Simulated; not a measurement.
# H₂ on a TaN(100) slab cut from the Fm-3m phase: a line through a two-coordinate scan, part 2 of 4

Aim: follow the energy of H₂ on a TaN(100) slab cut from the Fm-3m phase (24 atoms of substrate and one adsorbate in a 2 × 2 cell) along one coordinate, height of the H2 axis above the plane of N21, with the other held at distance H25-H26 = 0.919 Å.

DFT PBE, scalar-relativistic, plane waves, PAW. The steps go on from the part before.

### 6 The run at (0.919 Å, 1.41 Å)

Contents of input.yaml:

```yaml
crystal:
  lattice:
    - [6.246962505, 0.0, 0.0]
    - [0.0, 6.246962505, 0.0]
    - [0.0, 0.0, 22.5917515851]
  atoms:
    - { symbol: Ta, position: [0.0, 0.0, 0.1770557712] }
    - { symbol: Ta, position: [0.0, 0.5, 0.1770557712] }
    - { symbol: Ta, position: [0.5, 0.0, 0.1770557712] }
    - { symbol: Ta, position: [0.5, 0.5, 0.1770557712] }
    - { symbol: "N", position: [0.25, 0.25, 0.1770557712] }
    - { symbol: "N", position: [0.25, 0.75, 0.1770557712] }
    - { symbol: "N", position: [0.75, 0.25, 0.1770557712] }
    - { symbol: "N", position: [0.75, 0.75, 0.1770557712] }
    - { symbol: Ta, position: [0.25, 0.25, 0.2762497865] }
    - { symbol: Ta, position: [0.25, 0.75, 0.2762497865] }
    - { symbol: Ta, position: [0.75, 0.25, 0.2762497865] }
    - { symbol: Ta, position: [0.75, 0.75, 0.2762497865] }
    - { symbol: "N", position: [0.0, 0.0, 0.2717969833] }
    - { symbol: "N", position: [0.0, 0.5, 0.2717969833] }
    - { symbol: "N", position: [0.5, 0.0, 0.2717969833] }
    - { symbol: "N", position: [0.5, 0.5, 0.2717969833] }
    - { symbol: Ta, position: [0.0, 0.0, 0.3662594426] }
    - { symbol: Ta, position: [0.0, 0.5, 0.3662594426] }
    - { symbol: Ta, position: [0.5, 0.0, 0.3662594426] }
    - { symbol: Ta, position: [0.5, 0.5, 0.3662594426] }
    - { symbol: "N", position: [0.25, 0.25, 0.3803048007] }
    - { symbol: "N", position: [0.25, 0.75, 0.3803048007] }
    - { symbol: "N", position: [0.75, 0.25, 0.3803048007] }
    - { symbol: "N", position: [0.75, 0.75, 0.3803048007] }
    - { symbol: H, position: [0.676444252, 1.0, 0.4427169601] }
    - { symbol: H, position: [0.823555748, 1.0, 0.4427169601] }
basis:
  ecutwfc: 420
kpoints:
  mp_grid: { grid: [5, 5, 1] }
hamiltonian:
  xc: pbe
scf:
  occupations: { method: gaussian, width: 0.1 }
output:
  forces: true
  eigenvalues: true
  write_density: true
  write_potential: true
  elf: true
  volumetric_format: npy
efield:
  axis: 3
  dipole_correction: true
  ramp_width: 0.04
```

The run is started by

```sh
dft run input.yaml --threads 4 --pin off --max-ram 12288MiB --backend cpu --events-out ev --progress --plain --runs-dir out
```

What it wrote:

```text
Warning: RAYON_NUM_THREADS=4 ignored (pool sized by the plan → 4); use --threads N
Engine: dft, aarch64-unknown-linux-gnu
Pseudopotentials: kind: paw
Pseudopotential: Ta, paw, valence charge 13, recommended cutoff 420 eV (normal), Ta.paw
Pseudopotential: N, paw, valence charge 5, recommended cutoff 420 eV (normal), N.paw
Pseudopotential: H, paw, valence charge 1, recommended cutoff 420 eV (normal), H.paw
Functional definition: PBE
  parameter kappa = 0.804
  parameter beta = 0.06672455060314922
  exchange = pbe_x(kappa = kappa, mu = beta*pi^2/3)
  correlation = pbe_c(beta = beta)
Crystal: 26 atoms, lattice volume = 881.633 Å³
Basis set: ecut = 420 eV, 17239 PW (Γ), exchange–correlation on 90×90×320 points (8 copies of the dense FFT grid, shifted against one another)
Bands: 135, of which v1, the nominal top of the filled ones, is band 109 counted from 1 (108 counted from 0)
Symmetry: 4 space group operations
Space group: Pmm2 (ITA 25), of the structure as read, at distance tolerance 9.6e-5 Å
k-points: 9 of 25
Non-local potential: Ta, projectors of the file, l = 0: 3, l = 1: 2, l = 2: 2, l = 3: 1
Non-local potential: N, projectors of the file, l = 0: 2, l = 1: 2, l = 2: 1
Non-local potential: H, projectors of the file, l = 0: 2, l = 1: 1
PAW form: soft (Blöchl's): semilocal exchange-correlation on the pseudo side does not see the compensation charge
PAW one-centre angular grid: Ta, 590 points (default); XC on 64 Gauss nodes
PAW one-centre angular grid: N, 110 points (default); XC on 64 Gauss nodes
PAW one-centre angular grid: H, 110 points (default); XC on 64 Gauss nodes
Initial density: superposition of atomic densities (neutral atoms: chi_scale 0, normalization atom), corrected by the library's trained network
Initial wavefunctions: pseudopotential atomic-orbital guess
Functional: x = pbe(κ = 0.804, μ = 0.2195149727645171), c = pbe(β = 0.06672455060314922)
SCF iter   1: F=—  HF=-123839.210455 eV  |F-HF|=—  |Δ(HF+E_count)|=         —  Δρ=9.10e-3  dr2=9.76e0  ethr=1.77e-3  p=0.087 e·Å  D=1.79e-2 V/Å  ΔV_dip=-0.40 eV  dr2_dipole=3.50e0  V_vac-E_F(+/−)=3.29/3.70 eV  ⟨swp⟩=9.6  Hψ=6416  notcnv=0
efield: sawtooth ramp at fractional position 0.7899 (placed from the atoms, in the widest stretch of the axis that holds none; the zero of the levels goes with the place), width 0.0400; the density the first Hamiltonian is built on has a dipole p = 0.087 e·Å; the dipole correction subtracts the counter field D = 1.79e-2 V/Å, which shifts the + side's vacuum level by -0.40 eV against the − side's; the planar-averaged density in the ramp window peaks in size at 1.6e-5 e/Å³
preconditioner: auto → LDOS  [metal: Δε(μ)=0.039 eV  Ē_g=8.762 eV  σ=0.100 eV  W_gap=0.21  n_scr=130 (ndim 8)  ℏωp=13.8 eV  f_vac=0.621  D(μ)=19.63/eV (n_scr^D=110)  β→1.0]
SCF iter   2: F=—  HF=-123838.827432 eV  |F-HF|=—  |Δ(HF+E_count)|=   3.83e-1  Δρ=3.50e-3  dr2=6.93e-1  ethr=1.77e-3  p=-0.013 e·Å  D=-2.68e-3 V/Å  ΔV_dip=0.06 eV  dr2_dipole=1.99e-1  V_vac-E_F(+/−)=3.83/3.77 eV  ⟨swp⟩=2.0  Hψ=1481  notcnv=0  defer=89
SCF iter   3: F=—  HF=-123838.813551 eV  |F-HF|=—  |Δ(HF+E_count)|=   1.39e-2  Δρ=1.49e-3  dr2=1.22e-1  ethr=3.18e-4  p=-0.032 e·Å  D=-6.56e-3 V/Å  ΔV_dip=0.15 eV  dr2_dipole=3.73e-2  V_vac-E_F(+/−)=3.89/3.75 eV  ⟨swp⟩=2.0  Hψ=1229  notcnv=0  defer=131
SCF iter   4: F=—  HF=-123838.810098 eV  |F-HF|=—  |Δ(HF+E_count)|=   3.45e-3  Δρ=3.26e-4  dr2=1.93e-3  ethr=5.62e-5  p=-0.039 e·Å  D=-8.01e-3 V/Å  ΔV_dip=0.18 eV  dr2_dipole=3.59e-5  V_vac-E_F(+/−)=3.95/3.77 eV  ⟨swp⟩=2.0  Hψ=1139  notcnv=0  defer=131
SCF iter   5: F=—  HF=-123838.810694 eV  |F-HF|=—  |Δ(HF+E_count)|=   5.95e-4  Δρ=1.35e-4  dr2=4.94e-4  ethr=8.84e-7  p=-0.039 e·Å  D=-7.91e-3 V/Å  ΔV_dip=0.18 eV  dr2_dipole=6.15e-6  V_vac-E_F(+/−)=3.95/3.78 eV  ⟨swp⟩=3.1  Hψ=1984  notcnv=0  defer=131
SCF iter   6: F=—  HF=-123838.810679 eV  |F-HF|=—  |Δ(HF+E_count)|=   1.44e-5  Δρ=5.54e-5  dr2=1.36e-4  ethr=2.27e-7  p=-0.037 e·Å  D=-7.68e-3 V/Å  ΔV_dip=0.17 eV  dr2_dipole=3.49e-5  V_vac-E_F(+/−)=3.96/3.78 eV  ⟨swp⟩=2.0  Hψ=1541  notcnv=0  defer=131
SCF iter   7: F=—  HF=-123838.810685 eV  |F-HF|=—  |Δ(HF+E_count)|=   6.09e-6  Δρ=2.21e-5  dr2=2.21e-5  ethr=6.25e-8  p=-0.037 e·Å  D=-7.66e-3 V/Å  ΔV_dip=0.17 eV  dr2_dipole=2.52e-6  V_vac-E_F(+/−)=3.96/3.78 eV  ⟨swp⟩=2.0  Hψ=1534  notcnv=0  defer=131
SCF iter   8: F=—  HF=-123838.810155 eV  |F-HF|=—  |Δ(HF+E_count)|=   5.31e-4  Δρ=7.88e-6  dr2=1.03e-6  ethr=1.01e-8  p=-0.037 e·Å  D=-7.62e-3 V/Å  ΔV_dip=0.17 eV  dr2_dipole=1.61e-8  V_vac-E_F(+/−)=3.96/3.79 eV  ⟨swp⟩=2.2  Hψ=1748  notcnv=0  defer=119
SCF iter   9: F=—  HF=-123838.810155 eV  |F-HF|=—  |Δ(HF+E_count)|=   3.63e-7  Δρ=2.56e-6  dr2=1.14e-7  ethr=4.72e-10  p=-0.037 e·Å  D=-7.60e-3 V/Å  ΔV_dip=0.17 eV  dr2_dipole=8.82e-10  V_vac-E_F(+/−)=3.96/3.79 eV  ⟨swp⟩=3.0  Hψ=2213  notcnv=0  defer=119
SCF iter  10: F=-123838.810155 eV  HF=-123838.810155 eV  |F-HF|=5.41e-9  |Δ(HF+E_count)|=   7.09e-8  Δρ=6.99e-7  dr2=1.27e-8  ethr=4.59e-11  p=-0.037 e·Å  D=-7.60e-3 V/Å  ΔV_dip=0.17 eV  dr2_dipole=6.00e-10  V_vac-E_F(+/−)=3.96/3.79 eV  ⟨swp⟩=26.7  Hψ=11850  notcnv=0
SCF 1 converged in 10 iterations: F = -123838.810155 eV  dr2 = 1.27e-8
WARN: The output density's exchange-correlation potential varies sharply where the density is thin. Do not read a vacuum level from v_tot or v_xc, or from such a field of the output density. On a cell that repeats whose density bears no net charge and no dipole along the vacuum's axis use v_es (v_loc + v_h of the components); under efield.dipole_correction with no amplitude use v_es + v_field, which holds any external_charges[].barrier, or the levels of the report's work_function block, which leave it out; under a non-zero efield.amplitude the vacuum is tilted and has no level; on a cell that repeats and bears such a dipole with no correction it is tilted too, and efield.dipole_correction with no amplitude gives each side of its ramp a level where efield: is served; in a cell that repeats whose density bears a net charge (total_charge, or a fill off its count) it is curved and has none; of a slab under crystal.periodic whose density bears no net charge use v_es, which has a level on each side, short of where the two are joined; of another it falls or rises all the way out and has none; of a slab beside external_charges read slab_vacuum_level instead, which it has where they leave it neutral. The grid or the basis barely resolves most such structure, and the values can differ between equally converged runs; as a rule a tighter scf.convergence.dr2_threshold does not remove it. Where the density itself ripples (under the LDA too) a higher basis.ecutwfc lessens it. The files hold the spikes' plane waves up to the density's cutoff. Files: v_tot_of_output_density and the like, and their columns of v_z.tsv (output.write_potential); v_xc_of_output_density and the like, and their columns of v_comp_z.tsv (output.write_potential_components). Measured: with its Gaussian average of σ = 0.25 Å subtracted twice, the exchange-correlation potential is over 0.1 eV at 6 of the grid points where the equally averaged density (valence and model cores) is under 1e-3 e/Å³, and 0.164 eV at the most among them, at an averaged density of 2.8e-8 e/Å³. The input density's (outcome.potential() and, of a run that writes arrays, v_tot and v_xc) is over 0.1 eV, so measured, at 12 points of its own thin density, 0.209 eV at the most. See output.write_potential in the manual, Limitations
SCF converged after 10 iterations
Free energy (F): -123838.810155 eV
Harris-Foulkes:  -123838.810155 eV  (|F-HF|=5.41e-9)
Internal energy: -123838.714777 eV  (E = F + TS)
E sigma→0 (E₀):  -123838.762466 eV
Entropy (-TS):   -0.095378 eV (-3.668 meV/atom)
Fermi energy:    3.562122 eV
Dipole field:    D = -0.007614 V/Å  (p = -0.037095 e·Å, saw-weighted, corrected)
Work function:   Φ+ = 3.9585 eV   Φ− = 3.7865 eV
Levels:          The Fermi level and band energies are counted from a zero that moves with the ramp; work functions are not
--- Per-component energies (eV) ---
  E_band       = -4346.376499
  E_kinetic    = 5976.568801
  E_local      = -219355.650993  (includes V_loc(G=0)·N_el)
  E_nonlocal   = 717.200587
  E_hartree    = 106642.285360
  E_xc         = -3356.270985
  E_vxc        = -3383.228919  (∫ρ·V_xc dr)
  E_paw        = -102285.203334  (= ΣΔE_a)
  E_vpaw       = -1584.524583  (= ΣTr[D̂ρ^β])
  E_aug_tail   = 0.000154  (compensation charges beyond the density's cutoff)
  E_efield     = 0.000141  (sawtooth field / dipole correction)
  E_vefield    = -1.284474  (∫n·V_field dr)
  E_ewald      = 87822.355492
  E_smearing   = -0.095378  (= −TS)
  E_closure    = -0.000000  (closes the sum)
  Σ components = -123838.810155   (vs F -123838.810155, Δ=0.00e0)
--- Forces (eV/Å), atoms counted from 1 ---
  atom   1  Ta     0.07786601     0.00000000     1.19954220
  atom   2  Ta     0.06756085     0.00000000     0.72982468
  atom   3  Ta    -0.07786601     0.00000000     1.19954220
  atom   4  Ta    -0.06756085     0.00000000     0.72982468
  atom   5  N     -0.00000000    -0.00642027    -1.04512302
  atom   6  N     -0.00000000     0.00642027    -1.04512302
  atom   7  N     -0.00000000    -0.04823032    -1.11288363
  atom   8  N     -0.00000000     0.04823032    -1.11288363
  atom   9  Ta    -0.00000000     0.00451357    -0.06434329
  atom  10  Ta    -0.00000000    -0.00451357    -0.06434329
  atom  11  Ta     0.00000000    -0.15408707     0.10397700
  atom  12  Ta     0.00000000     0.15408707     0.10397700
  atom  13  N     -0.03578360     0.00000000    -0.72405565
  atom  14  N     -0.01589382     0.00000000     0.03113746
  atom  15  N      0.03578360     0.00000000    -0.72405565
  atom  16  N      0.01589382     0.00000000     0.03113746
  atom  17  Ta     0.22876767     0.00000000     1.28693985
  atom  18  Ta    -0.01392759     0.00000000     0.37218707
  atom  19  Ta    -0.22876767     0.00000000     1.28693985
  atom  20  Ta     0.01392759     0.00000000     0.37218707
  atom  21  N     -0.00000000    -0.01035679    -0.22415108
  atom  22  N     -0.00000000     0.01035679    -0.22415108
  atom  23  N     -0.00000000     1.00531324    -1.46520454
  atom  24  N     -0.00000000    -1.00531324    -1.46520454
  atom  25  H      0.40551456     0.00000000     0.91217293
  atom  26  H     -0.40551456     0.00000000     0.91217293
  max |Σ_I F_I| component: 4.00e-5 eV/Å
--- Band table (eV; the first three rows and the last of 9) ---
  k-point 0: bands = ["-65.9452", "-65.9277", "-65.9154", "-65.8984", "-65.7402", "-65.7209", "-65.5702", "-65.5502", "-65.5182", "-65.4948", "-65.4918", "-65.4912", "-32.7668", "-32.7621", "-32.7330", "-32.7265", "-32.6570", "-32.6519", "-32.6323", "-32.5355", "-32.5060", "-32.4915", "-32.4898", "-32.4834", "-32.4550", "-32.4476", "-32.3616", "-32.2889", "-32.2823", "-32.2517", "-32.2152", "-32.2090", "-32.1952", "-32.1795", "-32.1272", "-32.1081", "-32.0566", "-32.0110", "-31.9969", "-31.9906", "-31.9905", "-31.9752", "-31.9182", "-31.9180", "-31.9029", "-31.8656", "-31.8612", "-31.8366", "-14.6006", "-13.8495", "-13.2264", "-12.8622", "-12.8605", "-12.7998", "-12.7093", "-12.1190", "-11.6965", "-11.6935", "-11.1873", "-11.1564", "-6.0819", "-6.0478", "-5.6071", "-5.4714", "-4.8862", "-4.4968", "-3.9378", "-3.9093", "-3.9073", "-3.6306", "-3.3431", "-3.2952", "-3.1743", "-3.1617", "-3.0144", "-2.9618", "-2.9597", "-2.4129", "-2.3902", "-2.3689", "-2.3529", "-2.0971", "-1.8388", "-1.8353", "-1.7615", "-1.5599", "-1.3429", "-1.3392", "-1.2784", "-1.2520", "-1.1623", "-1.0850", "-0.2420", "-0.0322", "-0.0175", "-0.0153", "0.0951", "0.2030", "0.4428", "0.4444", "0.4523", "1.4951", "2.5693", "2.6539", "3.0276", "3.1559", "3.1973", "3.2498", "3.7553", "3.8750", "4.0581", "4.4937", "4.5297", "4.5326", "4.6722", "4.6819", "4.8379", "4.9062", "4.9101", "4.9549", "4.9892", "5.1502", "5.1646", "5.4034", "5.4584", "5.4956", "5.5158", "5.5720", "5.7278", "5.7376", "5.7604", "5.7711", "5.8015", "5.8476", "5.9757"]
  k-point 1: bands = ["-65.9443", "-65.9269", "-65.9163", "-65.8992", "-65.7400", "-65.7208", "-65.5687", "-65.5521", "-65.5169", "-65.4963", "-65.4919", "-65.4907", "-32.7457", "-32.7383", "-32.7212", "-32.6894", "-32.6527", "-32.6360", "-32.6264", "-32.5359", "-32.5219", "-32.5032", "-32.4539", "-32.4523", "-32.4515", "-32.4389", "-32.3772", "-32.3068", "-32.2821", "-32.2672", "-32.2383", "-32.2220", "-32.1871", "-32.1781", "-32.1532", "-32.1206", "-32.0613", "-32.0291", "-32.0120", "-31.9984", "-31.9930", "-31.9623", "-31.9456", "-31.9274", "-31.9136", "-31.8653", "-31.8539", "-31.8353", "-14.4603", "-13.7633", "-13.0998", "-13.0666", "-12.9642", "-12.6711", "-12.6210", "-12.0370", "-11.8640", "-11.8029", "-11.3581", "-11.2820", "-5.8563", "-5.7504", "-5.3270", "-5.2736", "-4.6344", "-4.2800", "-3.9119", "-3.7488", "-3.7333", "-3.6797", "-3.5066", "-3.4802", "-3.2225", "-3.2120", "-3.0362", "-2.8370", "-2.7731", "-2.5850", "-2.3344", "-2.2886", "-2.1956", "-2.1713", "-1.9461", "-1.9357", "-1.9105", "-1.7086", "-1.6808", "-1.5893", "-1.4893", "-1.3246", "-1.1465", "-0.9887", "-0.9379", "-0.5145", "-0.4921", "0.0046", "0.0143", "0.0470", "0.3767", "0.8353", "1.0221", "2.0070", "2.5330", "2.6520", "2.7279", "3.0843", "3.1669", "3.3294", "3.5331", "3.6014", "3.6045", "4.0254", "4.1424", "4.3774", "4.5347", "4.7454", "4.9315", "4.9672", "4.9941", "5.1589", "5.2271", "5.2893", "5.3318", "5.3599", "5.5728", "5.5883", "5.6183", "5.6575", "5.6947", "5.7161", "5.7772", "5.9040", "5.9440", "6.0727", "6.1957"]
  k-point 2: bands = ["-65.9427", "-65.9254", "-65.9180", "-65.9007", "-65.7397", "-65.7207", "-65.5652", "-65.5564", "-65.5144", "-65.4989", "-65.4921", "-65.4903", "-32.7022", "-32.6917", "-32.6726", "-32.6603", "-32.6491", "-32.6229", "-32.6041", "-32.5343", "-32.5199", "-32.4827", "-32.4513", "-32.4496", "-32.4187", "-32.4118", "-32.3757", "-32.3419", "-32.3394", "-32.2637", "-32.2398", "-32.2359", "-32.2304", "-32.1765", "-32.1750", "-32.1102", "-32.1064", "-32.0696", "-32.0380", "-32.0079", "-31.9978", "-31.9749", "-31.9588", "-31.9521", "-31.9247", "-31.8587", "-31.8417", "-31.8334", "-14.0758", "-13.5515", "-13.5311", "-13.2245", "-12.7493", "-12.3835", "-12.3132", "-12.2807", "-12.0707", "-11.8202", "-11.8151", "-11.5274", "-5.2515", "-4.9481", "-4.8229", "-4.7549", "-4.3658", "-4.1982", "-4.1041", "-3.9982", "-3.7687", "-3.6416", "-3.3002", "-3.2703", "-3.2410", "-3.2286", "-2.8781", "-2.8724", "-2.5319", "-2.4819", "-2.4469", "-2.2751", "-2.2687", "-2.2315", "-2.2284", "-2.1947", "-2.1480", "-2.0789", "-1.8852", "-1.7557", "-1.6463", "-1.6316", "-1.4616", "-1.4070", "-1.3852", "-1.2501", "-0.9264", "-0.8540", "0.0703", "0.6019", "1.0859", "1.5592", "1.5621", "2.0677", "2.4314", "2.4908", "2.7096", "2.8286", "2.9994", "3.0870", "3.2159", "3.3608", "3.4311", "3.4807", "3.6436", "3.9037", "4.1598", "4.2741", "4.3671", "4.7574", "4.9346", "4.9978", "5.0631", "5.1703", "5.2281", "5.6051", "5.6088", "5.9562", "6.1385", "6.1618", "6.2436", "6.2526", "6.2705", "6.3959", "6.4181", "6.4429", "6.4869"]
  k-point 8: bands = ["-65.9367", "-65.9313", "-65.9120", "-65.9067", "-65.7331", "-65.7273", "-65.5627", "-65.5552", "-65.5159", "-65.4997", "-65.4970", "-65.4868", "-32.6358", "-32.6301", "-32.6140", "-32.6076", "-32.5652", "-32.5617", "-32.5288", "-32.5255", "-32.5040", "-32.4731", "-32.4338", "-32.4210", "-32.4164", "-32.4087", "-32.3944", "-32.3776", "-32.3609", "-32.3354", "-32.3159", "-32.2652", "-32.2491", "-32.2108", "-32.2002", "-32.1758", "-32.1174", "-32.0925", "-32.0769", "-32.0342", "-32.0202", "-32.0148", "-31.9967", "-31.9576", "-31.8994", "-31.8720", "-31.8575", "-31.8162", "-13.7719", "-13.5234", "-13.5066", "-13.4859", "-12.4992", "-12.3233", "-12.2881", "-12.2851", "-12.0344", "-11.8047", "-11.7850", "-11.7645", "-5.0112", "-4.8643", "-4.8036", "-4.6456", "-4.4516", "-4.4121", "-4.3178", "-4.2231", "-4.0450", "-3.4048", "-3.3380", "-3.1642", "-3.0945", "-3.0876", "-3.0687", "-2.9554", "-2.9361", "-2.7883", "-2.7608", "-2.6092", "-2.4319", "-2.0729", "-2.0414", "-1.9667", "-1.8954", "-1.8771", "-1.8534", "-1.8221", "-1.6427", "-1.4663", "-1.3997", "-1.2300", "-1.1931", "-1.1560", "-1.1182", "-1.0792", "0.0619", "0.6053", "1.0308", "1.1682", "1.3314", "2.7803", "2.9203", "3.2328", "3.5601", "3.6116", "3.6183", "3.6891", "3.7886", "3.8027", "3.8844", "4.0116", "4.0258", "4.1585", "4.2422", "4.3042", "4.5872", "4.6789", "4.7215", "4.7452", "4.8347", "4.8810", "5.0793", "5.1468", "5.2194", "5.2580", "5.2848", "5.3621", "5.4601", "5.5680", "5.6143", "5.6471", "5.8528", "6.0408", "6.0773"]
```

Wall time 55 s (4 threads of Arm Neoverse V1, shared host); peak memory 2.7 GiB.

Read from this run: work function 3.96 eV (top face), 3.79 eV (bottom face); dipole along +c -0.037 e·Å per cell.

Density in a lattice plane of the grid's cell (edges 6.25 and 22.59 Å, at 0.000 of the third edge), which holds Ta and N and H.

Values in e/Å³, 12 rows by 6 columns:
```
0.00 0.00 0.00 0.00 0.00 0.00
0.00 0.00 0.00 0.00 0.00 0.00
0.00 0.00 0.00 0.00 0.00 0.00
0.00 0.00 0.00 0.00 0.00 0.00
0.00 0.00 0.00 0.00 0.00 0.00
0.01 0.00 0.00 0.01 0.02 0.02
0.31 0.09 0.09 0.31 0.42 0.42
2.18 0.28 0.28 2.18 0.28 0.28
2.32 0.30 0.30 2.32 0.31 0.31
3.92 0.49 0.49 3.92 0.49 0.49
0.02 0.01 0.01 0.02 0.01 0.01
0.00 0.00 0.00 0.00 0.00 0.00
```
Columns run along the first of these edges and rows up along the second, over one cell in 6 and 12 even steps from the bottom left corner. Atoms in the plane (fractional): Ta at (0.00, 0.18), Ta at (0.50, 0.18), N at (0.00, 0.27), N at (0.50, 0.27), Ta at (0.00, 0.37), Ta at (0.50, 0.37), H at (0.68, 0.44), H at (0.82, 0.44).

ELF in the same plane.

Values, 12 rows by 6 columns:
```
0.00 0.00 0.00 0.00 0.00 0.00
0.00 0.00 0.00 0.00 0.00 0.00
0.00 0.00 0.00 0.00 0.00 0.00
0.00 0.00 0.00 0.00 0.00 0.00
0.00 0.00 0.00 0.00 0.00 0.00
0.24 0.02 0.02 0.24 0.51 0.51
0.18 0.10 0.10 0.18 0.60 0.60
0.54 0.22 0.22 0.54 0.21 0.21
0.71 0.38 0.38 0.71 0.39 0.39
0.19 0.22 0.22 0.19 0.23 0.23
0.21 0.18 0.18 0.21 0.11 0.11
0.02 0.01 0.01 0.02 0.00 0.00
```
Columns run along the first of these edges and rows up along the second, over one cell in 6 and 12 even steps from the bottom left corner. Atoms in the plane (fractional): Ta at (0.00, 0.18), Ta at (0.50, 0.18), N at (0.00, 0.27), N at (0.50, 0.27), Ta at (0.00, 0.37), Ta at (0.50, 0.37), H at (0.68, 0.44), H at (0.82, 0.44).

Both are smooth fields of the valence electrons: close to the nuclei they are not physical.

Outside the cores ELF peaks at 1.00 at H; 0.84 beside N, off the lines to its neighbours, 0.7 Å from N; 0.83 in the shell around N, 0.7 Å from N.

(Part 2 of 4 ends here.)
